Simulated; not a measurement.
# TiC: a trial structure relaxed, part 3 of 3

Where does TiC go from the start given, AuCd (B19) type (Pmma, No. 51)?

DFT r2SCAN, scalar-relativistic, plane waves, PAW. The steps go on from the part before.

### Step 4. A loose first relaxation (candidate A)

input.yaml

```yaml
crystal:
  lattice:
    - [1.563677237, -2.3888616916, 0.0]
    - [1.563677237, 2.3888616916, 0.0]
    - [0.0, 0.0, 2.8666809855]
  atoms:
    - { symbol: Ti, position: [0.0, 0.0, 0.0] }
    - { symbol: C, position: [0.5, 0.5, 0.5] }
basis:
  ecutwfc: 500
kpoints:
  mp_grid: { grid: [6, 6, 6] }
hamiltonian:
  xc: r2scan
scf:
  occupations: { method: gaussian, width: 0.1 }
  lower_state_search: "off"
output:
  forces: true
  stress: true
  eigenvalues: true
relax:
  adjacent_minimum: "off"
  f_tol: 0.04
  max_steps: 70
  cell: { stress_tol: 0.4 }
```

Command:

```sh
> dft run input.yaml --threads 1 --pin off --max-ram 2560MiB --backend cpu --events-out ev --progress --plain --runs-dir out
```

What it wrote, cut to the lines that bear on the results:

```text
Warning: RAYON_NUM_THREADS=1 ignored (pool sized by the plan → 1); use --threads N
[...]
Pseudopotentials: kind: paw
Pseudopotential: Ti, paw, valence charge 12, recommended cutoff 500 eV (meta_gga), Ti.paw
Pseudopotential: C, paw, valence charge 4, recommended cutoff 500 eV (meta_gga), C.paw
Functional definition: r2SCAN
[...]
Crystal: 2 atoms, lattice volume = 21.416 Å³
[...]
--- Relaxed structure (3 steps of the walk, 2 accepted, 1 SCFs on fresh bases) ---
  F+E_penalty+E_count = -2756.39601918 eV   max|allowed force component| = 4.930e-31 eV/Å   (the final SCF, on the basis selected at the relaxed cell)
  cell:  # Å, volume = 21.3602 Å³
    - [1.5577049837948842, -2.3773080458468026, -1.9475504938436142e-19]
    - [1.5577049837948842, 2.3773080458468026, -1.9475504938435877e-19]
    - [-3.5704337422688884e-19, 1.590476822197568e-33, 2.8840618064912187]
  atoms:
    - { symbol: Ti, position: [0.0, 0.0, 0.0] }
    - { symbol: C, position: [0.5, 0.5, 0.5] }
```

Wall time 20 s (1 thread of AMD EPYC 7R43 (Zen 3), shared host); peak memory 0.4 GiB.

Step by step:

| step | energy from step 1 (eV/cell) | largest force component (eV/Å) | pressure (GPa) | volume (Å³) |
| --- | --- | --- | --- | --- |
| 1 | 0.0000 | 0.0000 | 0.05 | 21.42 |
| 2 | 0.0012 | 0.0000 | 0.32 | 21.28 |
| 3 | -0.0023 | 0.0000 | 0.02 | 21.36 |
| 4 | -0.0023 | 0.0000 | 0.02 | 21.36 |

Step 1 is the start. Step 4 repeats the geometry before it on a plane-wave basis chosen anew for that cell, so its energy need not be comparable with the rows above. Step 2 was tried and not accepted.

Lengths and angles in the start's conventional setting:

|  | before | after | change |
| --- | --- | --- | --- |
| a (Å) | 3.127 | 3.115 | -0.4 % |
| b (Å) | 4.778 | 4.755 | -0.5 % |
| c (Å) | 2.867 | 2.884 | +0.6 % |
| volume (Å³/atom) | 10.71 | 10.68 | -0.3 % |
| shortest distance (Å) | 2.121 | 2.123 | +0.1 % |
| space group (0.01 Å) | Cmmm | Cmmm | same |

The run keeps the 8 symmetry operations of the start, so it could not have lowered the symmetry.

### Step 5. The relaxation (candidate A)

input.yaml

```yaml
crystal:
  lattice:
    - [1.5577049838, -2.3773080458, 0.0]
    - [1.5577049838, 2.3773080458, 0.0]
    - [0.0, 0.0, 2.8840618065]
  atoms:
    - { symbol: Ti, position: [0.0, 0.0, 0.0] }
    - { symbol: C, position: [0.5, 0.5, 0.5] }
basis:
  ecutwfc: 500
kpoints:
  mp_grid: { grid: [22, 22, 20] }
hamiltonian:
  xc: r2scan
scf:
  occupations: { method: gaussian, width: 0.1 }
output:
  forces: true
  stress: true
  eigenvalues: true
relax:
  adjacent_minimum: "off"
  f_tol: 0.01
  max_steps: 80
  cell: { stress_tol: 0.05 }
```

Command:

```sh
> dft run input.yaml --threads 1 --pin off --max-ram 2560MiB --backend cpu --events-out ev --progress --plain --runs-dir out
```

What it wrote, cut to the lines that bear on the results:

```text
Warning: RAYON_NUM_THREADS=1 ignored (pool sized by the plan → 1); use --threads N
[...]
[... 4 set-up lines as earlier in the session ...]
[...]
Crystal: 2 atoms, lattice volume = 21.360 Å³
[...]
  F+E_penalty+E_count = -2756.38934454 eV   max|allowed force component| = 9.861e-32 eV/Å   (the final SCF, on the basis selected at the relaxed cell)
  cell:  # Å, volume = 21.2617 Å³
    - [1.5609358500276866, -2.3608214042975653, -9.511167731415825e-33]
    - [1.5609358500276866, 2.3608214042975653, 8.970545430542662e-33]
    - [-5.004760676462697e-34, 1.1210663915276442e-32, 2.884822768956844]
  atoms:
    - { symbol: Ti, position: [3.818880784756479e-36, -1.0342879384571827e-36, 0.0] }
    - { symbol: C, position: [0.5, 0.5, 0.49999999999999994] }
```

Wall time 6.3 min (1 thread of AMD EPYC 7R43 (Zen 3), shared host); peak memory 0.9 GiB.

Step by step:

| step | energy from step 1 (eV/cell) | largest force component (eV/Å) | pressure (GPa) | volume (Å³) |
| --- | --- | --- | --- | --- |
| 1 | 0.0000 | 0.0000 | -0.03 | 21.36 |
| 2 | -0.0004 | 0.0000 | 0.17 | 21.28 |
| 3 | -0.0005 | 0.0000 | -0.30 | 21.28 |
| 4 | -0.0006 | 0.0000 | 0.05 | 21.26 |
| 5 | -0.0006 | 0.0000 | 0.00 | 21.26 |
| 6 | -0.0005 | 0.0000 | 0.00 | 21.26 |

Step 1 is the start. Step 6 repeats the geometry before it on a plane-wave basis chosen anew for that cell, so its energy need not be comparable with the rows above.

Lengths and angles in the start's conventional setting:

|  | before | after | change |
| --- | --- | --- | --- |
| a (Å) | 3.115 | 3.122 | +0.2 % |
| b (Å) | 4.755 | 4.722 | -0.7 % |
| c (Å) | 2.884 | 2.885 | 0.0 % |
| volume (Å³/atom) | 10.68 | 10.63 | -0.5 % |
| shortest distance (Å) | 2.123 | 2.125 | +0.1 % |
| space group (0.01 Å) | Cmmm | Cmmm | same |

Forces and stress were held to the start's 8 operations: a distortion of lower symmetry was not tested.

### Step 6. Changing settings: n_extra_bands 8

input.yaml

```yaml
crystal:
  lattice:
    - [1.56093585, -2.3608214043, 0.0]
    - [1.56093585, 2.3608214043, 0.0]
    - [0.0, 0.0, 2.884822769]
  atoms:
    - { symbol: Ti, position: [0.0, 0.0, 0.0] }
    - { symbol: C, position: [0.5, 0.5, 0.5] }
basis:
  ecutwfc: 500
kpoints:
  mp_grid: { grid: [22, 22, 20] }
hamiltonian:
  xc: r2scan
scf:
  occupations: { method: gaussian, width: 0.1 }
  n_extra_bands: 8
output:
  forces: true
  eigenvalues: true
  stress: true
```

Command:

```sh
> dft run input.yaml --threads 1 --pin off --max-ram 2560MiB --backend cpu --events-out ev --progress --plain --runs-dir out
```

What it wrote, cut to the lines that bear on the results:

```text
Warning: RAYON_NUM_THREADS=1 ignored (pool sized by the plan → 1); use --threads N
scf.n_extra_bands = 8 over 8 filled bands (N_el = 16.0): the run solves 16 bands
[...]
[... 4 set-up lines as earlier in the session ...]
[...]
Crystal: 2 atoms, lattice volume = 21.262 Å³
[...]
  atom   2  C      0.00000000     0.00000000     0.00000000
[...]
--- Stress (GPa, compression-positive) ---
       -0.002157       0.000000       0.000000
        0.000000      -0.003441       0.000000
        0.000000       0.000000      -0.006681
  P = ⅓ Tr σ = -0.0041 GPa (-0.041 kbar)
--- Band table (eV; the first three rows and the last of 1463) ---
  k-point 0: bands = ["-44.8228", "-19.8586", "-19.7527", "-19.7190", "0.8588", "12.7979", "14.2268", "14.9220", "15.5254", "15.7968", "16.5847", "16.9497", "17.7988", "25.1482", "31.4219", "32.1832"]
[...]
```

Run time: 70 s. Hardware: 1 thread of AMD EPYC 7R43 (Zen 3), shared host; peak memory 0.91 GiB.

| run | ending | energy change | pressure (GPa) | gap (eV) | force (eV/Å) | cycles | time |
| --- | --- | --- | --- | --- | --- | --- | --- |
| step 5 | converged | 0 | 0.0 | 0.00 | 0.00 | - | 6.3 min |
| variant | converged | 0.0 meV/atom | 0.0 | 0.00 | 0.00 | 7 | 70 s |

The changed band count doesn't alter the result here (within 0.5 meV/atom).

### Step 7. What came out

The summary covers parts 1 to 3. Changes of volume or cell count from the first structure of part 1.

Formation energies count from the elements, computed with the same settings in runs not shown here.

Rows marked E are candidates relaxed earlier by the same steps.

```
candidate                                                             start  space group at the end  atoms  volume (Å³/atom)  energy above the lowest (meV/atom)  gap on the mesh (eV)  formation energy (eV/atom)
       E1  structure listed in a database for this formula (Fm-3m, No. 225)                   Fm-3m      2             10.13                                 0.0                  0.00                      -0.988
       E2                                   wurtzite type (P6_3mc, No. 186)                P6_3/mmc      4             12.06                               237.3                  0.00                      -0.751
        A                                    AuCd (B19) type (Pmma, No. 51)                    Cmmm      2             10.63                               813.7                  0.00                      -0.175
```

The lowest is E1, in Fm-3m; E2 follows 237 meV/atom higher. The ranking holds among these candidates alone. Candidate A ended in another space group than at the start: Pmma to Cmmm. With -0.99 eV/atom the lowest lies under the elements, which doesn't yet make it stable against other compounds of them.
